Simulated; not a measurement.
**The series with 11 electrons, Sm⁵¹⁺ to Bh⁹⁶⁺**

Aim: how levels and radii change as the nucleus grows at a fixed number of electrons, each ion in its NIST ground configuration.

Method: scalar-relativistic Kohn-Sham, BLYP, spin-polarised, spherical densities, finite nucleus; open shells are filled with parallel spins first. Code: a radial shooting solver on a logarithmic mesh, Libxc functionals.

## (1) The system

| Item | Value |
| --- | --- |
| electrons | 11 |
| ions | Sm⁵¹⁺, Ho⁵⁶⁺, Hf⁶¹⁺, Ir⁶⁶⁺, Pb⁷¹⁺, Fr⁷⁶⁺, U⁸¹⁺, Bk⁸⁶⁺, No⁹¹⁺, Bh⁹⁶⁺ |
| configuration | NIST ground configuration of each |

In the logs a row gives level, spin channel, occupation and eigenvalue; Etot, Ekin, Encl (electron-nucleus), Eh (Hartree) and Exc are energies, all in hartree; err is the last residual, it the number of iterations.

## (2) Sm⁵¹⁺, [Ne] 3s1

The run's settings:

```text
Z 62
configuration [Ne] 3s1 3p0 4s0 3d0
relativity scalar-relativistic
functional b88,lyp
spin polarised
nucleus finite rms 5.0819 fm
c 137.035999084
```

Output:

```text
1s      1   1.0000       -1855.53614869
2s      1   1.0000        -412.06217822
2p      1   3.0000        -383.31967447
3s      1   1.0000        -170.00220284
3p      1   0.0000        -161.33072363
4s      1   0.0000         -91.84877387
3d      1   0.0000        -152.93130101
1s      2   1.0000       -1855.41250250
2s      2   1.0000        -411.92021567
2p      2   3.0000        -383.19219690
3s      2   0.0000        -169.23611275
3p      2   0.0000        -160.60254669
4s      2   0.0000         -92.81675463
3d      2   0.0000        -152.35316088
Etot -7675.405294788347
Ekin 8347.57581031924
Encl -16613.137335068932
Eh 703.9139348410969
Exc -113.75770487975294
err 1.456651736263187e-09
it 15
```

3s up is the highest filled level (-4626.0 eV).

Sizes of the orbitals, from the radial functions (bohr):

```
  level  occupation  energy (eV)      <r>  outermost maximum (interpolated)  90 % within  nodes
2p down           3     -10427.2  0.08372                            0.0656        0.136      0
  3s up           1      -4626.0   0.2278                             0.217        0.330      2
3s down           0      -4605.1   0.2280                             0.217        0.331      2
  3p up           0      -4390.0   0.2209                             0.209        0.326      1
3p down           0      -4370.2   0.2210                             0.209        0.327      1
  3d up           0      -4161.5   0.1937                             0.165        0.294      0
3d down           0      -4145.7   0.1935                             0.164        0.294      0
  4s up           0      -2499.3   0.4185                             0.425        0.589      3
```

Radial density 4πr²ρ:

```csv
r (bohr),4πr²ρ (e/bohr)
0.000809,2.519
0.00112,4.351
0.00155,7.304
0.00215,12.16
0.00296,19.46
0.00411,30.26
0.00566,44.16
0.00785,60.36
0.0108,74.25
0.0150,80.67
0.0207,76.15
0.0287,66.96
0.0395,68.71
0.0549,85.61
0.0755,91.15
0.105,61.52
0.144,24.13
0.200,8.969
0.276,4.237
0.383,0.7294
0.528,0.02681
```

## (3) Ho⁵⁶⁺, [Ne] 3s1

The run's settings:

```text
Z 67
configuration [Ne] 3s1 3p0 4s0 3d0
relativity scalar-relativistic
functional b88,lyp
spin polarised
nucleus finite rms 5.2022 fm
c 137.035999084
```

Output:

```text
1s      1   1.0000       -2203.85745663
2s      1   1.0000        -496.05800091
2p      1   3.0000        -458.79632430
3s      1   1.0000        -205.09335731
3p      1   0.0000        -193.96168419
4s      1   0.0000        -110.86432864
3d      1   0.0000        -183.87125221
1s      2   1.0000       -2203.71840783
2s      2   1.0000        -495.90048099
2p      2   3.0000        -458.65429218
3s      2   0.0000        -204.24897610
3p      2   0.0000        -193.15840963
4s      2   0.0000        -112.04527841
3d      2   0.0000        -183.23043163
Etot -9092.79364327194
Ekin 10049.302507754184
Encl -19789.190044249088
Eh 772.0031504615704
Exc -124.90925723860659
err 9.782547124925505e-09
it 14
```

The top filled level is 3s up, -5580.9 eV.

## (4) Hf⁶¹⁺, [Ne] 3s1

The run's settings:

```text
Z 72
configuration [Ne] 3s1 3p0 4s0 3d0
relativity scalar-relativistic
functional b88,lyp
spin polarised
nucleus finite rms 5.347 fm
c 137.035999084
```

Output:

```text
1s      1   1.0000       -2589.09029390
2s      1   1.0000        -589.87282358
2p      1   3.0000        -541.63000323
3s      1   1.0000        -244.12655540
3p      1   0.0000        -229.83858911
4s      1   0.0000        -131.94750568
3d      1   0.0000        -217.72630738
1s      2   1.0000       -2588.93470707
2s      2   1.0000        -589.69921094
2p      2   3.0000        -541.47257932
3s      2   0.0000        -243.20286653
3p      2   0.0000        -228.95912673
4s      2   0.0000        -133.35585447
3d      2   0.0000        -217.02014305
Etot -10653.778602271665
Ekin 11989.392697759191
Encl -23348.922356237454
Eh 842.2679118667487
Exc -136.51685566015144
err 8.60928584625382e-09
it 14
```

Highest occupied level: 3s up at -6643.0 eV.

## (5) Ir⁶⁶⁺, [Ne] 3s1

The run's settings:

```text
Z 77
configuration [Ne] 3s1 3p0 4s0 3d0
relativity scalar-relativistic
functional b88,lyp
spin polarised
nucleus finite rms 5.4032 fm
c 137.035999084
```

Output:

```text
1s      1   1.0000       -3014.00668692
2s      1   1.0000        -694.36887095
2p      1   3.0000        -632.01938912
3s      1   1.0000        -287.37786287
3p      1   0.0000        -269.04846746
4s      1   0.0000        -155.21586975
3d      1   0.0000        -254.52257932
1s      2   1.0000       -3013.83318383
2s      2   1.0000        -694.17853598
2p      2   3.0000        -631.84557274
3s      2   0.0000        -286.37384681
3p      2   0.0000        -268.09184437
4s      2   0.0000        -156.86834878
3d      2   0.0000        -253.74820984
Etot -12367.399799496266
Ekin 14204.469220536837
Encl -27338.240391377905
Eh 915.0321402212143
Exc -148.66076887641287
err 9.392777721360355e-09
it 13
```

The top filled level is 3s up, -7820.0 eV.

## (6) Pb⁷¹⁺, [Ne] 3s1

The run's settings:

```text
Z 82
configuration [Ne] 3s1 3p0 4s0 3d0
relativity scalar-relativistic
functional b88,lyp
spin polarised
nucleus finite rms 5.5012 fm
c 137.035999084
```

Output:

```text
1s      1   1.0000       -3481.88462234
2s      1   1.0000        -810.58884335
2p      1   3.0000        -730.18322103
3s      1   1.0000        -335.17823428
3p      1   0.0000        -311.68779999
4s      1   0.0000        -180.80925896
3d      1   0.0000        -294.28867663
1s      2   1.0000       -3481.69152217
2s      2   1.0000        -810.38103941
2p      2   3.0000        -729.99181541
3s      2   0.0000        -334.09287376
3p      2   0.0000        -310.65324958
4s      2   0.0000        -182.72145522
3d      2   0.0000        -293.44308589
Etot -14244.289286069232
Ekin 16740.41888939285
Encl -31813.939455439868
Eh 990.6679487369452
Exc -161.43666875916097
err 3.2661194510472463e-09
it 13
```

Highest occupied level: 3s up at -9120.7 eV.

## (7) Fr⁷⁶⁺, [Ne] 3s1

The run's settings:

```text
Z 87
configuration [Ne] 3s1 3p0 4s0 3d0
relativity scalar-relativistic
functional b88,lyp
spin polarised
nucleus finite rms 5.6951 fm
c 137.035999084
```

Output:

```text
1s      1   1.0000       -3996.66655723
2s      1   1.0000        -939.80824039
2p      1   3.0000        -836.36136255
3s      1   1.0000        -387.92826376
3p      1   0.0000        -357.86318061
4s      1   0.0000        -208.89541547
3d      1   0.0000        -337.05569183
1s      2   1.0000       -3996.45179548
2s      2   1.0000        -939.58207245
2p      2   3.0000        -836.15092968
3s      2   0.0000        -386.76055649
3p      2   0.0000        -356.75027775
4s      2   0.0000        -211.08478026
3d      2   0.0000        -336.13577967
Etot -16297.130648890217
Ekin 19655.80788676881
Encl -36847.59004110518
Eh 1069.61353538311
Exc -174.9620299369606
err 2.8032970370851682e-09
it 13
```

3s up is the highest filled level (-10556.1 eV).

## (8) U⁸¹⁺, [Ne] 3s1

The run's settings:

```text
Z 92
configuration [Ne] 3s1 3p0 4s0 3d0
relativity scalar-relativistic
functional b88,lyp
spin polarised
nucleus finite rms 5.8571 fm
c 137.035999084
```

Output:

```text
1s      1   1.0000       -4563.35144507
2s      1   1.0000       -1083.63862180
2p      1   3.0000        -950.81523028
3s      1   1.0000        -446.12700983
3p      1   0.0000        -407.69185795
4s      1   0.0000        -239.68109164
3d      1   0.0000        -382.85703783
1s      2   1.0000       -4563.11244772
2s      2   1.0000       -1083.39299862
2p      2   3.0000        -950.58401830
3s      2   0.0000        -444.87598762
3p      2   0.0000        -406.50072080
4s      2   0.0000        -242.16613569
3d      2   0.0000        -381.85971500
Etot -18541.717365496934
Ekin 23029.51850439178
Encl -42534.2581919284
Eh 1152.4130168813688
Exc -189.39069484168596
err 1.772078011111166e-09
it 13
```

Highest occupied level: 3s up at -12139.7 eV.

## (9) Bk⁸⁶⁺, [Ne] 3s1

The run's settings:

```text
Z 97
configuration [Ne] 3s1 3p0 4s0 3d0
relativity scalar-relativistic
functional b88,lyp
spin polarised
nucleus finite rms 5.8153 fm
c 137.035999084
```

Output:

```text
1s      1   1.0000       -5188.56828992
2s      1   1.0000       -1244.18888667
2p      1   3.0000       -1073.82801063
3s      1   1.0000        -510.41680471
3p      1   0.0000        -461.30226485
4s      1   0.0000        -273.42922579
3d      1   0.0000        -431.72822018
1s      2   1.0000       -5188.30177159
2s      2   1.0000       -1243.92244533
2p      2   3.0000       -1073.57384028
3s      2   0.0000        -509.08156553
3p      2   0.0000        -460.03388304
4s      2   0.0000        -276.22910548
3d      2   0.0000        -430.65056457
Etot -20998.52042745218
Ekin 26973.70108300287
Encl -49007.05975358222
Eh 1239.7735230838766
Exc -204.9352799567029
err 1.1295288353093343e-09
it 13
```

3s up is the highest filled level (-13889.1 eV).

## (10) No⁹¹⁺, [Ne] 3s1

The run's settings:

```text
Z 102
configuration [Ne] 3s1 3p0 4s0 3d0
relativity scalar-relativistic
functional b88,lyp
spin polarised
nucleus finite rms 5.8989 fm
c 137.035999084
```

Output:

```text
1s      1   1.0000       -5879.45845406
2s      1   1.0000       -1423.93901075
2p      1   3.0000       -1205.71276639
3s      1   1.0000        -581.54644258
3p      1   0.0000        -518.83681089
4s      1   0.0000        -310.44284045
3d      1   0.0000        -483.70806705
1s      2   1.0000       -5879.16028314
2s      2   1.0000       -1423.65005159
2p      2   3.0000       -1205.43297719
3s      2   0.0000        -580.12616884
3p      2   0.0000        -517.49346634
4s      2   0.0000        -313.57938046
3d      2   0.0000        -482.54772784
Etot -23690.124646146476
Ekin 31622.145595863294
Encl -56422.90442662762
Eh 1332.471299151583
Exc -221.8371145337362
err 8.832524580369407e-09
it 13
```

The top filled level is 3s up, -15824.7 eV.

## (11) Bh⁹⁶⁺, [Ne] 3s1

The run's settings:

```text
Z 107
configuration [Ne] 3s1 3p0 4s0 3d0
relativity scalar-relativistic
functional b88,lyp
spin polarised
nucleus finite rms 5.9733 fm
c 137.035999084
```

Output:

```text
1s      1   1.0000       -6646.14978057
2s      1   1.0000       -1626.28177882
2p      1   3.0000       -1346.80565822
3s      1   1.0000        -660.51963104
3p      1   0.0000        -580.45062865
4s      1   0.0000        -351.12245869
3d      1   0.0000        -538.83708264
1s      2   1.0000       -6645.81459240
2s      2   1.0000       -1625.96811291
2p      2   3.0000       -1346.49689287
3s      2   0.0000        -659.01364349
3p      2   0.0000        -579.03661760
4s      2   0.0000        -354.62221086
3d      2   0.0000        -537.59270726
Etot -26647.58896771194
Ekin 37176.614288140176
Encl -65015.33964654592
Eh 1431.5934063964282
Exc -240.45701570262048
err 7.505480387666728e-09
it 13
```

The top filled level is 3s up, -17973.7 eV.

## (12) Summary of results

```csv
ion,E (hartree),"ε(3p up, empty) (eV)","ε(3p down, empty) (eV)","ε(3d up, empty) (eV)","ε(3d down, empty) (eV)","ε(4s up, empty) (eV)",<r>(4s up) (bohr)
Sm⁵¹⁺,-7675.4053,-4390.0,-4370.2,-4161.5,-4145.7,-2499.3,0.4185
Ho⁵⁶⁺,-9092.7936,-5278.0,-5256.1,-5003.4,-4986.0,-3016.8,0.3804
Hf⁶¹⁺,-10653.7786,-6254.2,-6230.3,-5924.6,-5905.4,-3590.5,0.3480
Ir⁶⁶⁺,-12367.3998,-7321.2,-7295.2,-6925.9,-6904.8,-4223.6,0.3199
Pb⁷¹⁺,-14244.2893,-8481.5,-8453.3,-8008.0,-7985.0,-4920.1,0.2952
Fr⁷⁶⁺,-16297.1306,-9738.0,-9707.7,-9171.8,-9146.7,-5684.3,0.2734
U⁸¹⁺,-18541.7174,-11093.9,-11061.4,-10418.1,-10390.9,-6522.1,0.2538
Bk⁸⁶⁺,-20998.5204,-12552.7,-12518.2,-11747.9,-11718.6,-7440.4,0.2361
No⁹¹⁺,-23690.1246,-14118.3,-14081.7,-13162.4,-13130.8,-8447.6,0.2199
Bh⁹⁶⁺,-26647.5890,-15794.9,-15756.4,-14662.5,-14628.6,-9554.5,0.2050
```

From Sm⁵¹⁺ to Bh⁹⁶⁺ the 4s up level deepens by a factor 3.82 and shrinks by a factor 2.04. The order of these tabulated levels, which need not hold every outer shell, does not change along the series.

Time and hardware: 10 timed runs behind this took 0.11 to 0.12 s of wall time each (median 0.12 s), on one thread (processor not recorded).
